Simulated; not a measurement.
# C3H12InP: single points with varied inputs, part 2 of 2

Gaussian basis; the settings change from run to run. Earlier steps stand in the parts before.

### 6 revPBE0/STO-3G

Set apart from the defaults: D3(BJ) with three-body dispersion, the search for lower states set to off.

Contents of in.yaml:

```yaml
crystal:
  periodic: [false, false, false]
  atoms:
    - {symbol: C, position_ang: [-0.560420, 1.177159, -1.918875]}
    - {symbol: In, position_ang: [0.395932, -0.147159, -0.482741]}
    - {symbol: C, position_ang: [2.198850, 0.515562, 0.537587]}
    - {symbol: C, position_ang: [-0.099898, -2.264928, -0.496514]}
    - {symbol: P, position_ang: [-1.375667, 0.510295, 1.683185]}
    - {symbol: H, position_ang: [-0.046343, 1.108930, -2.881014]}
    - {symbol: H, position_ang: [-0.516772, 2.217960, -1.591720]}
    - {symbol: H, position_ang: [-1.604883, 0.902572, -2.079857]}
    - {symbol: H, position_ang: [2.149814, 1.578314, 0.783263]}
    - {symbol: H, position_ang: [2.367765, -0.050320, 1.455981]}
    - {symbol: H, position_ang: [3.065354, 0.363594, -0.111042]}
    - {symbol: H, position_ang: [0.145744, -2.737873, 0.456477]}
    - {symbol: H, position_ang: [0.473370, -2.771679, -1.277034]}
    - {symbol: H, position_ang: [-1.159596, -2.424677, -0.705640]}
    - {symbol: H, position_ang: [-2.765438, 0.283163, 1.564946]}
    - {symbol: H, position_ang: [-1.218651, -0.100404, 2.947887]}
    - {symbol: H, position_ang: [-1.468160, 1.839091, 2.155211]}
basis:
  gaussian: {orbitals: STO-3G}
hamiltonian: {xc: {name: revPBE0}, dispersion: d3bjatm}
scf: {lower_state_search: off}
```

Launch:

```console
$ dft run in.yaml --threads 4 --pin off --events-out ev --progress --plain --max-ram 11315MiB
```

Log, shortened:

```text
Functional definition: revPBE0
  name "revPBE0"
  cite "Zhang & Yang, Phys. Rev. Lett. 80, 890 (1998) doi:10.1103/PhysRevLett.80.890"
  cite "Adamo & Barone, J. Chem. Phys. 110, 6158 (1999) doi:10.1063/1.478522"
  cite "Perdew, Burke & Ernzerhof, Phys. Rev. Lett. 77, 3865 (1996) doi:10.1103/PhysRevLett.77.3865"
[...]
831 factors; integrals over basis functions are off by at most 8.6e-5 eV
[...]
mean field -167141.99200808 eV, -6142.3549133856 hartree, gradient 4.9e-6 eV, S^2 0.000000; 0 other end points of the search recorded, 0 dependent functions left out
reference -167141.99203794 eV, -6142.3549144828 hartree; 47, 47 occupied and 16, 16 virtual orbitals, 831 factors
Total energy: -167142.73182440 eV, -6142.3821011339 hartree
Checks for a lower state left out: stability, starts, cluster_reference, orbital_swaps, neighbouring_geometries, increment
```

Run time: 0.7 s. Hardware: 4 threads of Arm Neoverse V2, shared host.

### 7 r2SCAN/x2c-TZVPPall

Options: D3(BJ) with three-body dispersion, high accuracy, the search for lower states set to full.

Changes to in.yaml since step 6:

```diff
@@ -21,4 +21,6 @@
 basis:
-  gaussian: {orbitals: STO-3G}
-hamiltonian: {xc: {name: revPBE0}, dispersion: d3bjatm}
-scf: {lower_state_search: off}
+  gaussian: {orbitals: x2c-TZVPPall}
+hamiltonian: {xc: {name: r2SCAN}, dispersion: d3bjatm}
+accuracy: high
+scf: {lower_state_search: full}
+output: {forces: true}
```

The command is unchanged.

Log, shortened:

```text
Functional definition: r2SCAN
  name "r2SCAN"
  cite "Furness, Kaplan, Ning, Perdew & Sun, J. Phys. Chem. Lett. 11, 8208 (2020) doi:10.1021/acs.jpclett.0c02405"
  cite "Furness, Kaplan, Ning, Perdew & Sun, J. Phys. Chem. Lett. 11, 9248 (2020) doi:10.1021/acs.jpclett.0c03077"
  parent r2scan
[...]
6690 factors; integrals over basis functions are off by at most 2.4e-7 eV
[...]
mean field -172649.62585187 eV, -6344.7567239367 hartree, gradient 3.7e-8 eV, S^2 0.000000; 0 other end points of the search recorded, 0 dependent functions left out
[...]
reference -172649.62585317 eV, -6344.7567239845 hartree; 47, 47 occupied and 316, 316 virtual orbitals, 6690 factors
Total energy: -172649.74076017 eV, -6344.7609467390 hartree
Relativity: scalar
Atom 0 at    -0.560420     1.177159    -1.918875 Å, force    -0.050686     0.072162    -0.081452 eV/Å
[...]
Atom 7 at    -1.604883     0.902572    -2.079857 Å, force     0.019465     0.011141    -0.002436 eV/Å
Atom 8 at     2.149814     1.578314     0.783263 Å, force     0.008394    -0.020786    -0.001728 eV/Å
Atom 9 at     2.367765    -0.050320     1.455981 Å, force     0.003686     0.014885    -0.016400 eV/Å
Atom 10 at     3.065354     0.363594    -0.111042 Å, force    -0.014046     0.005987     0.019069 eV/Å
Atom 11 at     0.145744    -2.737873     0.456477 Å, force    -0.007035     0.002010    -0.021280 eV/Å
Atom 12 at     0.473370    -2.771679    -1.277034 Å, force    -0.015383     0.004286     0.018465 eV/Å
Atom 13 at    -1.159596    -2.424677    -0.705640 Å, force     0.021568    -0.004911     0.004215 eV/Å
Atom 14 at    -2.765438     0.283163     1.564946 Å, force     0.002553     0.009341     0.022173 eV/Å
Atom 15 at    -1.218651    -0.100404     2.947887 Å, force    -0.018881     0.014829     0.002654 eV/Å
Atom 16 at    -1.468160     1.839091     2.155211 Å, force    -0.015624    -0.012359     0.013839 eV/Å
Dipole moment:    -0.383581     0.142429     0.469025 e Å
```

Wall time 77 s (4 threads of Arm Neoverse V2, shared host); peak memory 4.3 GiB.

Largest force 0.120 eV/Å, dipole 2.99 D.

### 8 B3LYP5/def2-TZVPD

Changes to in.yaml since step 7:

```diff
@@ -21,6 +21,4 @@
 basis:
-  gaussian: {orbitals: x2c-TZVPPall}
-hamiltonian: {xc: {name: r2SCAN}, dispersion: d3bjatm}
-accuracy: high
-scf: {lower_state_search: full}
+  gaussian: {orbitals: def2-TZVPD}
+hamiltonian: {xc: {name: B3LYP5}}
 output: {forces: true}
```

Same command.

Log:

```text
Functional definition: B3LYP5
  name "B3LYP5"
  cite "Stephens, Devlin, Chabalowski & Frisch, J. Phys. Chem. 98, 11623 (1994) doi:10.1021/j100096a001"
  cite "Becke, Phys. Rev. A 38, 3098 (1988) doi:10.1103/PhysRevA.38.3098"
  cite "Lee, Yang & Parr, Phys. Rev. B 37, 785 (1988) doi:10.1103/PhysRevB.37.785"
  cite "Vosko, Wilk & Nusair, Can. J. Phys. 58, 1200 (1980) doi:10.1139/p80-159"
  parameter a0 = 0.2
  parameter ax = 0.72
  parameter ac = 0.81
  exchange = (1 - a0 - ax)*slater_x + ax*b88_x + a0*exact_x
  correlation = (1 - ac)*vwn5_c + ac*lyp_c
1918 factors; their error is unknown
mean field evaluation 1: about -17744.9107 eV, gradient 9.8e1 eV
mean field evaluation 2: about -17725.0501 eV, gradient 1.2e2 eV
mean field evaluation 4: about -17766.6393 eV, gradient 6.6e0 eV
mean field evaluation 8: about -17766.7332 eV, gradient 5.7e-2 eV
mean field evaluation 16: about -17766.7509 eV, gradient 3.9e-4 eV
mean field -17766.75093377 eV, -652.9160540796 hartree, gradient 2.0e-5 eV, S^2 0.000000; 0 other end points of the search recorded, 0 dependent functions left out
the calculation of the forces begins
reference -17766.75130544 eV, -652.9160677384 hartree; 33, 33 occupied and 285, 285 virtual orbitals, 1918 factors
Total energy: -17766.75130544 eV, -652.9160677384 hartree
Atom 0 at    -0.560420     1.177159    -1.918875 Å, force    -0.112947     0.171176    -0.209471 eV/Å
Atom 1 at     0.395932    -0.147159    -0.482741 Å, force     0.043815    -0.016533    -0.053689 eV/Å
Atom 2 at     2.198850     0.515562     0.537587 Å, force     0.255212     0.082928     0.118102 eV/Å
Atom 3 at    -0.099898    -2.264928    -0.496514 Å, force    -0.051317    -0.287930    -0.020031 eV/Å
Atom 4 at    -1.375667     0.510295     1.683185 Å, force    -0.149449     0.055646     0.183130 eV/Å
Atom 5 at    -0.046343     1.108930    -2.881014 Å, force    -0.011800     0.007176     0.007179 eV/Å
Atom 6 at    -0.516772     2.217960    -1.591720 Å, force    -0.006381    -0.010615    -0.015026 eV/Å
Atom 7 at    -1.604883     0.902572    -2.079857 Å, force     0.013222     0.013022    -0.006292 eV/Å
Atom 8 at     2.149814     1.578314     0.783263 Å, force     0.012192    -0.015095     0.001529 eV/Å
Atom 9 at     2.367765    -0.050320     1.455981 Å, force     0.008335     0.014124    -0.010492 eV/Å
Atom 10 at     3.065354     0.363594    -0.111042 Å, force    -0.004107     0.005279     0.014119 eV/Å
Atom 11 at     0.145744    -2.737873     0.456477 Å, force    -0.007176    -0.004559    -0.017543 eV/Å
Atom 12 at     0.473370    -2.771679    -1.277034 Å, force    -0.010584    -0.002646     0.011215 eV/Å
Atom 13 at    -1.159596    -2.424677    -0.705640 Å, force     0.016261    -0.010235     0.003368 eV/Å
Atom 14 at    -2.765438     0.283163     1.564946 Å, force     0.007736     0.001924     0.002391 eV/Å
Atom 15 at    -1.218651    -0.100404     2.947887 Å, force    -0.002216     0.004573    -0.006890 eV/Å
Atom 16 at    -1.468160     1.839091     2.155211 Å, force    -0.000797    -0.008236    -0.001596 eV/Å
Dipole moment:    -0.369442     0.137201     0.451768 e Å
```

Run time: 13 s. Hardware: 4 threads of Arm Neoverse V2, shared host; peak memory 1.3 GiB.

Largest force 0.293 eV/Å, dipole 2.88 D.

### 9 PBE-QIDH/STO-3G

This run has charge -1, multiplicity 2.

Changes to in.yaml since step 8:

```diff
@@ -21,4 +21,6 @@
 basis:
-  gaussian: {orbitals: def2-TZVPD}
-hamiltonian: {xc: {name: B3LYP5}}
+  gaussian: {orbitals: STO-3G}
+total_charge: -1
+magnetization: {spin_polarized: true, initial_magnetization: 1}
+hamiltonian: {xc: {name: PBE-QIDH}}
 output: {forces: true}
```

The command is unchanged.

Log, shortened:

```text
Functional definition: PBE-QIDH
  name "PBE-QIDH"
  cite "Brémond, Sancho-García, Pérez-Jiménez & Adamo, J. Chem. Phys. 141, 031101 (2014) doi:10.1063/1.4890314"
  cite "Perdew, Burke & Ernzerhof, Phys. Rev. Lett. 77, 3865 (1996) doi:10.1103/PhysRevLett.77.3865"
[...]
833 factors; integrals over basis functions are off by at most 8.6e-5 eV
[...]
mean field -167106.22718773 eV, -6141.0405804800 hartree, gradient 5.2e-6 eV, S^2 0.761644; 0 other end points of the search recorded, 0 dependent functions left out
26 core orbitals not correlated: weight in the atoms' cores, before any rotation towards them, 1.000 or more for the frozen orbitals, at most 0.000 for the correlated occupied ones
reference -167106.22719691 eV, -6141.0405808176 hartree; 22, 21 occupied and 15, 16 virtual orbitals, 833 factors
second order -7.18168262 eV of doubles, -0.00000000 eV of singles
[...]
Atom 7 at    -1.604883     0.902572    -2.079857 Å, force    -0.130297     0.273364    -0.193794 eV/Å
Atom 8 at     2.149814     1.578314     0.783263 Å, force     0.284787     0.050789     0.213203 eV/Å
Atom 9 at     2.367765    -0.050320     1.455981 Å, force     0.267731     0.177671     0.160852 eV/Å
Atom 10 at     3.065354     0.363594    -0.111042 Å, force     0.320434     0.177362     0.325500 eV/Å
Atom 11 at     0.145744    -2.737873     0.456477 Å, force    -0.148703    -0.325992    -0.026645 eV/Å
Atom 12 at     0.473370    -2.771679    -1.277034 Å, force    -0.190802    -0.441091     0.095581 eV/Å
Atom 13 at    -1.159596    -2.424677    -0.705640 Å, force    -0.046905    -0.350381     0.064122 eV/Å
Atom 14 at    -2.765438     0.283163     1.564946 Å, force    -0.082445     0.240133     0.613468 eV/Å
Atom 15 at    -1.218651    -0.100404     2.947887 Å, force    -0.521165     0.347431     0.226902 eV/Å
Atom 16 at    -1.468160     1.839091     2.155211 Å, force    -0.451431    -0.196059     0.449049 eV/Å
Dipole moment:    -0.575886     0.213693     0.703857 e Å
```

It took 6 s on 4 threads of Arm Neoverse V2, shared host.

Largest force 3.090 eV/Å, ⟨S²⟩ 0.762.

### 10 All runs side by side

| level | charge | multiplicity | geometry | functions | energy (eV) | time |
| --- | --- | --- | --- | --- | --- | --- |
| rPW86-PBE/ANO-RCC-VTZP | 0 | 1 | shaken | 360 | -172691.873 | 44 s |
| PBE/def2-mTZVPP | 0 | 1 | relaxed | 180 | -17760.780 | 2.2 s |
| wB97X-V/def2-mTZVP | 0 | 1 | relaxed | 151 | -17766.878 | 62 s |
| HSE06/ANO-RCC-VTZP | 0 | 1 | relaxed | 360 | -172631.854 | 35 s |
| revPBE0/STO-3G | 0 | 1 | relaxed | 63 | -167142.732 | 0.7 s |
| r2SCAN/x2c-TZVPPall | 0 | 1 | relaxed | 363 | -172649.741 | 77 s |
| B3LYP5/def2-TZVPD | 0 | 1 | relaxed | 318 | -17766.751 | 13 s |
| PBE-QIDH/STO-3G | -1 | 2 | relaxed | 63 | -167108.621 | 6 s |

### 11 What came out

What follows sums up all 2 parts.

```
                                         quantity                      value
                                             runs                          8
                                         quickest      revPBE0/STO-3G, 0.7 s
                                          slowest  r2SCAN/x2c-TZVPPall, 77 s
spread of total energies, same state and geometry                154889.0 eV
                  dipole, same state and geometry             2.88 to 3.09 D
```

What this shows: Run time spans a factor of 109, from revPBE0/STO-3G to r2SCAN/x2c-TZVPPall. The jobs differ in tasks and options as well as level. Total energies at one charge and spin differ by 154889 eV between levels, so only differences within one level mean anything. Some of these runs are scalar-relativistic and others not, which shifts the totals of all-electron atoms past neon by several eV an atom and more; core potentials, where a basis has them, take the core out of the total altogether. At the PBE0-D4/def2-TZVP geometry and in the same state, the sound runs without point charges leave forces up to 0.29 eV/Å (B3LYP5/def2-TZVPD), against 40.1 eV/Å where the atoms were moved. At that geometry and state the dipole changes by 7 % between the lowest and highest value.
